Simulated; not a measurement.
# Cu2As (001): what the settings of a slab run do

How much do vacuum, thickness, mesh, cutoff and the like matter for a slab of Cu2As (001)? Settings are changed run by run, sound or not.

Method: DFT PBEsol, scalar-relativistic, plane waves, PAW.

1 further run of the same task is left out (set aside as unsound or not needed). Runs told in other sessions of the task aren't counted.

### Step 1. Starting point

The structure is tetragonal, space group P4/nmm (No. 129). Conventional cell: a = 3.746 Å, b = 3.746 Å, c = 20.849 Å, α = 90.00°, β = 90.00°, γ = 90.00°. Around Cu (site symmetry 2mm) lie 2 As at 2.53 Å and 6 Cu at 2.56 to 2.65 Å. As (site symmetry 4mm) has 9 Cu at 2.41 to 2.65 Å in its first shell of neighbours. Cu (site symmetry 4mm) has 5 As at 2.41 to 2.65 Å and 4 Cu at 2.56 Å in its first shell of neighbours.

Coordinates:

```cif
data_structure
_symmetry_space_group_name_H-M 'P 1'
_symmetry_Int_Tables_number 1
_cell_length_a 3.7458
_cell_length_b 3.7458
_cell_length_c 20.8488
_cell_angle_alpha 90.000
_cell_angle_beta 90.000
_cell_angle_gamma 90.000
_cell_volume 292.52
loop_
_atom_site_label
_atom_site_type_symbol
_atom_site_fract_x
_atom_site_fract_y
_atom_site_fract_z
_atom_site_occupancy
Cu1 Cu 0.00000 0.00000 0.35973 1
Cu2 Cu 0.50000 0.50000 0.35973 1
As1 As 0.50000 0.00000 0.44128 1
Cu3 Cu 0.00000 0.50000 0.44333 1
Cu4 Cu 0.50000 0.00000 0.55667 1
As2 As 0.00000 0.50000 0.55872 1
Cu5 Cu 0.00000 0.00000 0.64027 1
Cu6 Cu 0.50000 0.50000 0.64027 1
```

It is a (001) slab, 5.8 Å thick as cut, with 15 Å of vacuum; its outer planes are Cu (top) and Cu (bottom), with the atoms at the bulk's places. The base run, made before with the input below, converged in 11 cycles: energy -49155.0304 eV, largest force 0.681 eV/Å, work function 4.71 eV.

The input, input.yaml:

```yaml
crystal:
  lattice:
    - [3.7457559345, 0.0, 0.0]
    - [0.0, 3.7457559345, 0.0]
    - [0.0, 0.0, 20.8488324709]
  atoms:
    - { symbol: Cu, position: [0.0, 0.0, 0.359732374] }
    - { symbol: Cu, position: [0.5, 0.5, 0.359732374] }
    - { symbol: As, position: [0.5, 0.0, 0.4412787408] }
    - { symbol: Cu, position: [0.0, 0.5, 0.443327029] }
    - { symbol: Cu, position: [0.5, 0.0, 0.556672971] }
    - { symbol: As, position: [0.0, 0.5, 0.5587212592] }
    - { symbol: Cu, position: [0.0, 0.0, 0.640267626] }
    - { symbol: Cu, position: [0.5, 0.5, 0.640267626] }
basis:
  ecutwfc: 420
kpoints:
  mp_grid: { grid: [9, 9, 1] }
hamiltonian:
  xc: pbesol
scf:
  occupations: { method: gaussian, width: 0.1 }
output:
  forces: true
  stress: true
  eigenvalues: true
  write_density: true
  write_potential: true
  elf: true
  volumetric_format: npy
efield:
  axis: 3
  dipole_correction: true
  ramp_width: 0.04
```

### Step 2. Try: vacuum of 10 Å

A dipole layer in the vacuum cancels the field that periodic copies would set up if the slab's two faces differ.

The input, input.yaml:

```yaml
crystal:
  lattice:
    - [3.7457559345, 0.0, 0.0]
    - [0.0, 3.7457559345, 0.0]
    - [0.0, 0.0, 15.8488324709]
  atoms:
    - { symbol: Cu, position: [0.0, 0.0, 0.3154806519] }
    - { symbol: Cu, position: [0.5, 0.5, 0.3154806519] }
    - { symbol: As, position: [0.5, 0.0, 0.4227533197] }
    - { symbol: Cu, position: [0.0, 0.5, 0.4254478031] }
    - { symbol: Cu, position: [0.5, 0.0, 0.5745521969] }
    - { symbol: As, position: [0.0, 0.5, 0.5772466803] }
    - { symbol: Cu, position: [0.0, 0.0, 0.6845193481] }
    - { symbol: Cu, position: [0.5, 0.5, 0.6845193481] }
basis:
  ecutwfc: 420
kpoints:
  mp_grid: { grid: [9, 9, 1] }
hamiltonian:
  xc: pbesol
scf:
  occupations: { method: gaussian, width: 0.1 }
output:
  forces: true
  stress: true
  eigenvalues: true
  write_density: true
  write_potential: true
  elf: true
  volumetric_format: npy
efield:
  axis: 3
  dipole_correction: true
  ramp_width: 0.04
```

Run with:

```sh
$ dft run input.yaml --threads 1 --pin off --max-ram 3072MiB --backend cpu --events-out ev --progress --plain --runs-dir out
```

Log, cut to the lines that bear on the results:

```text
Warning: RAYON_NUM_THREADS=1 ignored (pool sized by the plan → 1); use --threads N
[...]
Pseudopotentials: kind: paw
Pseudopotential: Cu, paw, valence charge 19, recommended cutoff 420 eV (normal), Cu.paw
Pseudopotential: As, paw, valence charge 15, recommended cutoff 420 eV (normal), As.paw
Functional definition: PBEsol
[...]
Crystal: 8 atoms, lattice volume = 222.370 Å³
Basis set: ecut = 420 eV, 4317 PW (Γ), exchange–correlation on 54×54×216 points (8 copies of the dense FFT grid, shifted against one another)
Bands: 87, of which v1, the nominal top of the filled ones, is band 72 counted from 1 (71 counted from 0)
Symmetry: 8 space group operations
k-points: 15 of 81
[...]
SCF iter   1: F=—  HF=-49155.078467 eV  |F-HF|=—  |Δ(HF+E_count)|=         —  Δρ=8.17e-3  dr2=2.32e-1  ethr=1.77e-3  p=0.000 e·Å  D=2.38e-13 V/Å  ΔV_dip=-0.00 eV  dr2_dipole=1.97e-8  V_vac-E_F(+/−)=4.99/4.98 eV  ⟨swp⟩=6.4  Hψ=5171  notcnv=0  defer=49
[...]
SCF iter  10: F=-49155.044950 eV  HF=-49155.044950 eV  |F-HF|=6.28e-8  |Δ(HF+E_count)|=   4.31e-8  Δρ=5.08e-6  dr2=4.06e-8  ethr=6.94e-11  p=-0.000 e·Å  D=-7.49e-7 V/Å  ΔV_dip=0.00 eV  dr2_dipole=4.15e-11  V_vac-E_F(+/−)=4.71/4.71 eV  ⟨swp⟩=9.7  Hψ=9501  notcnv=0
WARN: efield: at this solve's end the planar-averaged density reaches 8.05e-5 e/Å³ inside the ramp window [0.9169, 0.0831] (bound 1e-5 e/Å³); the window's nearer edge stands 3.68 Å from this solve's nearest atom along the axis. Its work functions, free energy, forces, stress, dipole, [...]
WARN: The output density's exchange-correlation potential varies sharply where the density is thin. Do not read a vacuum level from v_tot or v_xc, or from such a field of the output density. On a cell that repeats whose density bears no net charge and no dipole along the vacuum's axis use [...]
SCF converged after 10 iterations
Free energy (F): -49155.044950 eV
[...]
E sigma→0 (E₀):  -49155.030279 eV
Entropy (-TS):   -0.029341 eV (-3.668 meV/atom)
Fermi energy:    5.110095 eV
Dipole field:    D = -0.000009 V/Å  (p = -0.000011 e·Å, saw-weighted, corrected)
Work function:   Φ+ = 4.7128 eV (in doubt: plateau slope 1.2e-2 eV/Å)   Φ− = 4.7133 eV
Levels:          The Fermi level and band energies are counted from a zero that moves with the ramp; work functions are not
Vacuum region:   at the solve's end the planar-averaged density reaches 8.05e-5 e/Å³ inside the ramp window [0.9169, 0.0831] (bound 1e-5 e/Å³)
[...]
--- Forces (eV/Å), atoms counted from 1 ---
  atom   1  Cu     0.00000000     0.00000000     0.41283194
  atom   2  Cu     0.00000000     0.00000000     0.41283194
  atom   3  As    -0.00000000     0.00000000    -0.68169336
  atom   4  Cu     0.00000000     0.00000000    -0.32547038
  atom   5  Cu     0.00000000     0.00000000     0.32547192
  atom   6  As     0.00000000     0.00000000     0.68167161
  atom   7  Cu    -0.00000000     0.00000000    -0.41280423
  atom   8  Cu     0.00000000     0.00000000    -0.41280423
[...]
--- Stress (GPa, compression-positive) ---
       -4.021810       0.000000       0.000000
        0.000000      -4.021810       0.000000
        0.000000       0.000000      -1.720155
  P = ⅓ Tr σ = -3.2546 GPa (-32.546 kbar)
--- Band table (eV; the first three rows and the last of 15) ---
[...]
```

Wall time 25 s (1 thread of Intel Xeon Platinum 8488C (Sapphire Rapids), shared host); peak memory 0.62 GiB.

Read from this run: work function 4.71 eV. The log marks the vacuum level as in doubt, so these levels are not sound.

### Step 3. Variant: ecutrho_ratio 8, mixing.algorithm anderson, mixing.beta 0.2

Edit input.yaml of step 2 so:

```diff
@@ -16,2 +16,3 @@
   ecutwfc: 420
+  ecutrho_ratio: 8
 kpoints:
@@ -22,10 +23,7 @@
   occupations: { method: gaussian, width: 0.1 }
+  mixing: { algorithm: anderson, beta: 0.2 }
 output:
   forces: true
+  eigenvalues: true
   stress: true
-  eigenvalues: true
-  write_density: true
-  write_potential: true
-  elf: true
-  volumetric_format: npy
 efield:
```

Run with:

```sh
$ dft run input.yaml --threads 1 --pin off --max-ram 3072MiB --backend cpu --events-out ev --progress --plain --runs-dir out
```

Log, cut to the lines that bear on the results:

```text
Warning: RAYON_NUM_THREADS=1 ignored (pool sized by the plan → 1); use --threads N
[...]
[... 4 set-up lines as earlier in the session ...]
[...]
Crystal: 8 atoms, lattice volume = 222.370 Å³
Basis set: ecut = 420 eV, 4317 PW (Γ), exchange–correlation on 72×72×300 points (8 copies of the dense FFT grid, shifted against one another)
Bands: 87, of which v1, the nominal top of the filled ones, is band 72 counted from 1 (71 counted from 0)
[... 1 set-up line as earlier in the session ...]
k-points: 15 of 81
[...]
SCF iter   1: F=—  HF=-49155.078550 eV  |F-HF|=—  |Δ(HF+E_count)|=         —  Δρ=8.17e-3  dr2=2.32e-1  ethr=1.77e-3  p=0.000 e·Å  D=2.60e-13 V/Å  ΔV_dip=-0.00 eV  dr2_dipole=1.88e-8  V_vac-E_F(+/−)=4.98/4.98 eV  ⟨swp⟩=6.5  Hψ=5194  notcnv=0  defer=48
[...]
WARN: efield: at this solve's end the planar-averaged density reaches 1.02e-4 e/Å³ inside the ramp window [0.9169, 0.0831] (bound 1e-5 e/Å³); the window's nearer edge stands 3.68 Å from this solve's nearest atom along the axis. Its work functions, free energy, forces, stress, dipole, [...]
Fermi energy:    5.110146 eV
Dipole field:    D = -0.000003 V/Å  (p = -0.000003 e·Å, saw-weighted, corrected)
Work function:   Φ+ = 4.7132 eV   Φ− = 4.7131 eV
Levels:          The Fermi level and band energies are counted from a zero that moves with the ramp; work functions are not
Vacuum region:   at the solve's end the planar-averaged density reaches 1.02e-4 e/Å³ inside the ramp window [0.9169, 0.0831] (bound 1e-5 e/Å³)
[...]
--- Forces (eV/Å), atoms counted from 1 ---
  atom   1  Cu     0.00000000     0.00000000     0.41282851
  atom   2  Cu    -0.00000000     0.00000000     0.41282851
  atom   3  As    -0.00000000     0.00000000    -0.68171162
  atom   4  Cu    -0.00000000     0.00000000    -0.32543915
  atom   5  Cu     0.00000000     0.00000000     0.32543943
  atom   6  As    -0.00000000     0.00000000     0.68171060
  atom   7  Cu     0.00000000     0.00000000    -0.41282746
  atom   8  Cu     0.00000000     0.00000000    -0.41282746
[...]
--- Stress (GPa, compression-positive) ---
       -4.021778       0.000000       0.000000
        0.000000      -4.021778       0.000000
        0.000000       0.000000      -1.720126
  P = ⅓ Tr σ = -3.2546 GPa (-32.546 kbar)
--- Band table (eV; the first three rows and the last of 15) ---
[...]
```

It took 21 s on 1 thread of Intel Xeon Platinum 8488C (Sapphire Rapids), shared host; peak memory 0.69 GiB.

| run | ending | energy change | gap (eV) | force (eV/Å) | cycles | time |
| --- | --- | --- | --- | --- | --- | --- |
| step 2 | converged | 0 | 0.00 | 0.68 | 10 | 25 s |
| variant | converged | 0.0 meV/atom | 0.00 | 0.68 | 13 | 21 s |

Changing the numerical grids and mixing leaves the energy as it was (0.0 meV/atom).

### Step 4. Setting: mixing β = 0.02

The input, input.yaml:

```yaml
crystal:
  lattice:
    - [3.7457559345, 0.0, 0.0]
    - [0.0, 3.7457559345, 0.0]
    - [0.0, 0.0, 20.8488324709]
  atoms:
    - { symbol: Cu, position: [0.0, 0.0, 0.359732374] }
    - { symbol: Cu, position: [0.5, 0.5, 0.359732374] }
    - { symbol: As, position: [0.5, 0.0, 0.4412787408] }
    - { symbol: Cu, position: [0.0, 0.5, 0.443327029] }
    - { symbol: Cu, position: [0.5, 0.0, 0.556672971] }
    - { symbol: As, position: [0.0, 0.5, 0.5587212592] }
    - { symbol: Cu, position: [0.0, 0.0, 0.640267626] }
    - { symbol: Cu, position: [0.5, 0.5, 0.640267626] }
basis:
  ecutwfc: 420
kpoints:
  mp_grid: { grid: [9, 9, 1] }
hamiltonian:
  xc: pbesol
scf:
  occupations: { method: gaussian, width: 0.1 }
  mixing: { beta: 0.02 }
  max_iter: 91
output:
  forces: true
  stress: true
  eigenvalues: true
efield:
  axis: 3
  dipole_correction: true
  ramp_width: 0.04
```

Run with:

```sh
$ dft run input.yaml --threads 1 --pin off --max-ram 3072MiB --backend cpu --events-out ev --progress --plain --runs-dir out
```

Log, cut to the lines that bear on the results:

```text
Warning: RAYON_NUM_THREADS=1 ignored (pool sized by the plan → 1); use --threads N
[...]
[... 4 set-up lines as earlier in the session ...]
[...]
Crystal: 8 atoms, lattice volume = 292.523 Å³
Basis set: ecut = 420 eV, 5701 PW (Γ), exchange–correlation on 54×54×288 points (8 copies of the dense FFT grid, shifted against one another)
Bands: 87, of which v1, the nominal top of the filled ones, is band 72 counted from 1 (71 counted from 0)
[... 1 set-up line as earlier in the session ...]
k-points: 15 of 81
[...]
Fermi energy:    2.754310 eV
Dipole field:    D = 0.000012 V/Å  (p = 0.000020 e·Å, saw-weighted, corrected)
Work function:   Φ+ = 4.7145 eV   Φ− = 4.7148 eV
Levels:          The Fermi level and band energies are counted from a zero that moves with the ramp; work functions are not
[...]
--- Forces (eV/Å), atoms counted from 1 ---
  atom   1  Cu     0.00000000     0.00000000     0.41287904
  atom   2  Cu     0.00000000     0.00000000     0.41287904
  atom   3  As    -0.00000000    -0.00000000    -0.68115866
  atom   4  Cu    -0.00000000    -0.00000000    -0.32576096
  atom   5  Cu     0.00000000    -0.00000000     0.32575707
  atom   6  As     0.00000000    -0.00000000     0.68117362
  atom   7  Cu    -0.00000000    -0.00000000    -0.41288787
  atom   8  Cu    -0.00000000    -0.00000000    -0.41288787
[...]
--- Stress (GPa, compression-positive) ---
       -3.056306       0.000000      -0.000000
        0.000000      -3.056306       0.000000
       -0.000000       0.000000      -1.310225
  P = ⅓ Tr σ = -2.4743 GPa (-24.743 kbar)
--- Band table (eV; the first three rows and the last of 15) ---
[...]
```

It took 26 s on 1 thread of Intel Xeon Platinum 8488C (Sapphire Rapids), shared host; peak memory 0.67 GiB.

Read from this run: work function 4.71 eV.

### Step 5. Try: occupations cold 0.2 eV

Edit input.yaml of step 4 so:

```diff
@@ -21,5 +21,3 @@
 scf:
-  occupations: { method: gaussian, width: 0.1 }
-  mixing: { beta: 0.02 }
-  max_iter: 91
+  occupations: { method: cold, width: 0.2 }
 output:
```

Run with:

```sh
$ dft run input.yaml --threads 1 --pin off --max-ram 3072MiB --backend cpu --events-out ev --progress --plain --runs-dir out
```

Log, cut to the lines that bear on the results:

```text
Warning: RAYON_NUM_THREADS=1 ignored (pool sized by the plan → 1); use --threads N
[...]
[... 4 set-up lines as earlier in the session ...]
[...]
Crystal: 8 atoms, lattice volume = 292.523 Å³
Basis set: ecut = 420 eV, 5701 PW (Γ), exchange–correlation on 54×54×288 points (8 copies of the dense FFT grid, shifted against one another)
Bands: 87, of which v1, the nominal top of the filled ones, is band 72 counted from 1 (71 counted from 0)
[... 1 set-up line as earlier in the session ...]
k-points: 15 of 81
[...]
Dipole field:    D = 0.000012 V/Å  (p = 0.000019 e·Å, saw-weighted, corrected)
Work function:   Φ+ = 4.7093 eV   Φ− = 4.7096 eV
Levels:          The Fermi level and band energies are counted from a zero that moves with the ramp; work functions are not
[...]
--- Forces (eV/Å), atoms counted from 1 ---
  atom   1  Cu     0.00000000     0.00000000     0.41733150
  atom   2  Cu     0.00000000     0.00000000     0.41733150
  atom   3  As    -0.00000000    -0.00000000    -0.66975689
  atom   4  Cu    -0.00000000     0.00000000    -0.32761376
  atom   5  Cu     0.00000000     0.00000000     0.32760924
  atom   6  As     0.00000000    -0.00000000     0.66979069
  atom   7  Cu    -0.00000000     0.00000000    -0.41737754
  atom   8  Cu    -0.00000000     0.00000000    -0.41737754
[...]
--- Stress (GPa, compression-positive) ---
       -3.064890       0.000000      -0.000000
        0.000000      -3.064890       0.000000
       -0.000000       0.000000      -1.351989
  P = ⅓ Tr σ = -2.4939 GPa (-24.939 kbar)
--- Band table (eV; the first three rows and the last of 15) ---
[...]
```

It took 24 s on 1 thread of Intel Xeon Platinum 8488C (Sapphire Rapids), shared host; peak memory 0.69 GiB.

Read from this run: work function 4.71 eV.

### Step 6. Changed: field of -0.3 V/Å along c

Edit input.yaml of step 5 so:

```diff
@@ -21,3 +21,4 @@
 scf:
-  occupations: { method: cold, width: 0.2 }
+  occupations: { method: gaussian, width: 0.1 }
+  max_iter: 75
 output:
@@ -30 +31,2 @@
   ramp_width: 0.04
+  amplitude: -0.3
```

Run with:

```sh
$ dft run input.yaml --threads 1 --pin off --max-ram 3072MiB --backend cpu --events-out ev --progress --plain --runs-dir out
```

Log, cut to the lines that bear on the results:

```text
Warning: RAYON_NUM_THREADS=1 ignored (pool sized by the plan → 1); use --threads N
[...]
[... 4 set-up lines as earlier in the session ...]
[...]
Crystal: 8 atoms, lattice volume = 292.523 Å³
Basis set: ecut = 420 eV, 5701 PW (Γ), exchange–correlation on 54×54×288 points (8 copies of the dense FFT grid, shifted against one another)
Bands: 87, of which v1, the nominal top of the filled ones, is band 72 counted from 1 (71 counted from 0)
[... 1 set-up line as earlier in the session ...]
k-points: 15 of 81
[...]
Work function:   not extracted (applied field tilts the vacuum); planar V_es + V_field profile in the machine report
Levels:          The Fermi level and band energies are counted from a zero that moves with the ramp; work functions are not
[...]
--- Forces (eV/Å), atoms counted from 1 ---
  atom   1  Cu     0.00000000     0.00000000     0.42084609
  atom   2  Cu     0.00000000     0.00000000     0.42084609
  atom   3  As    -0.00000000     0.00000000    -0.70211685
  atom   4  Cu    -0.00000000     0.00000000    -0.32358664
  atom   5  Cu     0.00000000    -0.00000000     0.32801965
  atom   6  As     0.00000000     0.00000000     0.65986256
  atom   7  Cu    -0.00000000     0.00000000    -0.40193833
  atom   8  Cu    -0.00000000    -0.00000000    -0.40193833
[...]
--- Stress (GPa, compression-positive) ---
       -3.037791       0.000000      -0.000000
        0.000000      -3.037791       0.000000
       -0.000000       0.000000      -1.301133
  P = ⅓ Tr σ = -2.4589 GPa (-24.589 kbar)
--- Band table (eV; the first three rows and the last of 15) ---
[...]
```

Wall time 33 s (1 thread of Intel Xeon Platinum 8488C (Sapphire Rapids), shared host); peak memory 0.68 GiB.

### Step 7. Try: cutoff 120 eV

Edit input.yaml of step 6 so:

```diff
@@ -15,3 +15,3 @@
 basis:
-  ecutwfc: 420
+  ecutwfc: 120
 kpoints:
@@ -22,3 +22,3 @@
   occupations: { method: gaussian, width: 0.1 }
-  max_iter: 75
+  max_iter: 91
 output:
@@ -31,2 +31 @@
   ramp_width: 0.04
-  amplitude: -0.3
```

Run with:

```sh
$ dft run input.yaml --threads 1 --pin off --max-ram 3072MiB --backend cpu --events-out ev --progress --plain --runs-dir out
```

Log, cut to the lines that bear on the results:

```text
Warning: basis.ecutwfc = 120 eV is below the records' recommended 420 eV, and the density's cutoff is lower with it unless basis.ecutrho_ratio is high enough to keep the records' density cutoff: compare with a run at a higher cutoff
Warning: RAYON_NUM_THREADS=1 ignored (pool sized by the plan → 1); use --threads N
[...]
[... 4 set-up lines as earlier in the session ...]
[...]
Crystal: 8 atoms, lattice volume = 292.523 Å³
Basis set: ecut = 120 eV, 889 PW (Γ), exchange–correlation on 30×30×150 points (8 copies of the dense FFT grid, shifted against one another)
Bands: 87, of which v1, the nominal top of the filled ones, is band 72 counted from 1 (71 counted from 0)
[... 1 set-up line as earlier in the session ...]
k-points: 15 of 81
[...]
WARN: efield: at this solve's end the planar-averaged density reaches 3.85e-3 e/Å³ inside the ramp window [0.9320, 0.0680] (bound 1e-5 e/Å³); by the running means of the window's planes the mean density over a ramp is at most 3.64e-3 e/Å³, which is held to the bound (the quickstart, § The [...]
Work function:   Φ+ = 16.1288 eV (in doubt: plateau slope 6.8e-1 eV/Å)   Φ− = 16.2522 eV (in doubt: plateau slope 5.6e-1 eV/Å)
Levels:          The Fermi level and band energies are counted from a zero that moves with the ramp; work functions are not
Vacuum region:   at the solve's end the planar-averaged density reaches 3.85e-3 e/Å³ inside the ramp window [0.9320, 0.0680] (bound 1e-5 e/Å³); by the running means of the window's planes the mean density over a ramp is at most 3.64e-3 e/Å³, which is held to the bound (the quickstart, § [...]
--- Forces (eV/Å), atoms counted from 1 ---
  atom   1  Cu    -0.00000000    -0.00000000    -1.30776343
  atom   2  Cu    -0.00000000     0.00000000    -1.30776343
  atom   3  As    -0.00000000    -0.00000000    -5.73003313
  atom   4  Cu     0.00000000    -0.00000000     1.97281073
  atom   5  Cu    -0.00000000     0.00000000    -1.97280545
  atom   6  As     0.00000000    -0.00000000     5.73003070
  atom   7  Cu     0.00000000    -0.00000000     1.30776447
  atom   8  Cu     0.00000000    -0.00000000     1.30776447
[...]
--- Stress (GPa, compression-positive) ---
       25.296634      -0.000000       0.000000
       -0.000000      25.296634      -0.000000
        0.000000      -0.000000      29.158881
  P = ⅓ Tr σ = 26.5840 GPa (265.840 kbar)
--- Band table (eV; the first three rows and the last of 15) ---
[...]
```

Run time: 7.8 s. Hardware: 1 thread of Intel Xeon Platinum 8488C (Sapphire Rapids), shared host; peak memory 0.4 GiB.

This gives work function 16.13 eV (top face), 16.25 eV (bottom face). The log marks the vacuum level as in doubt, so these levels are not sound.

[end of part 1 of 2]
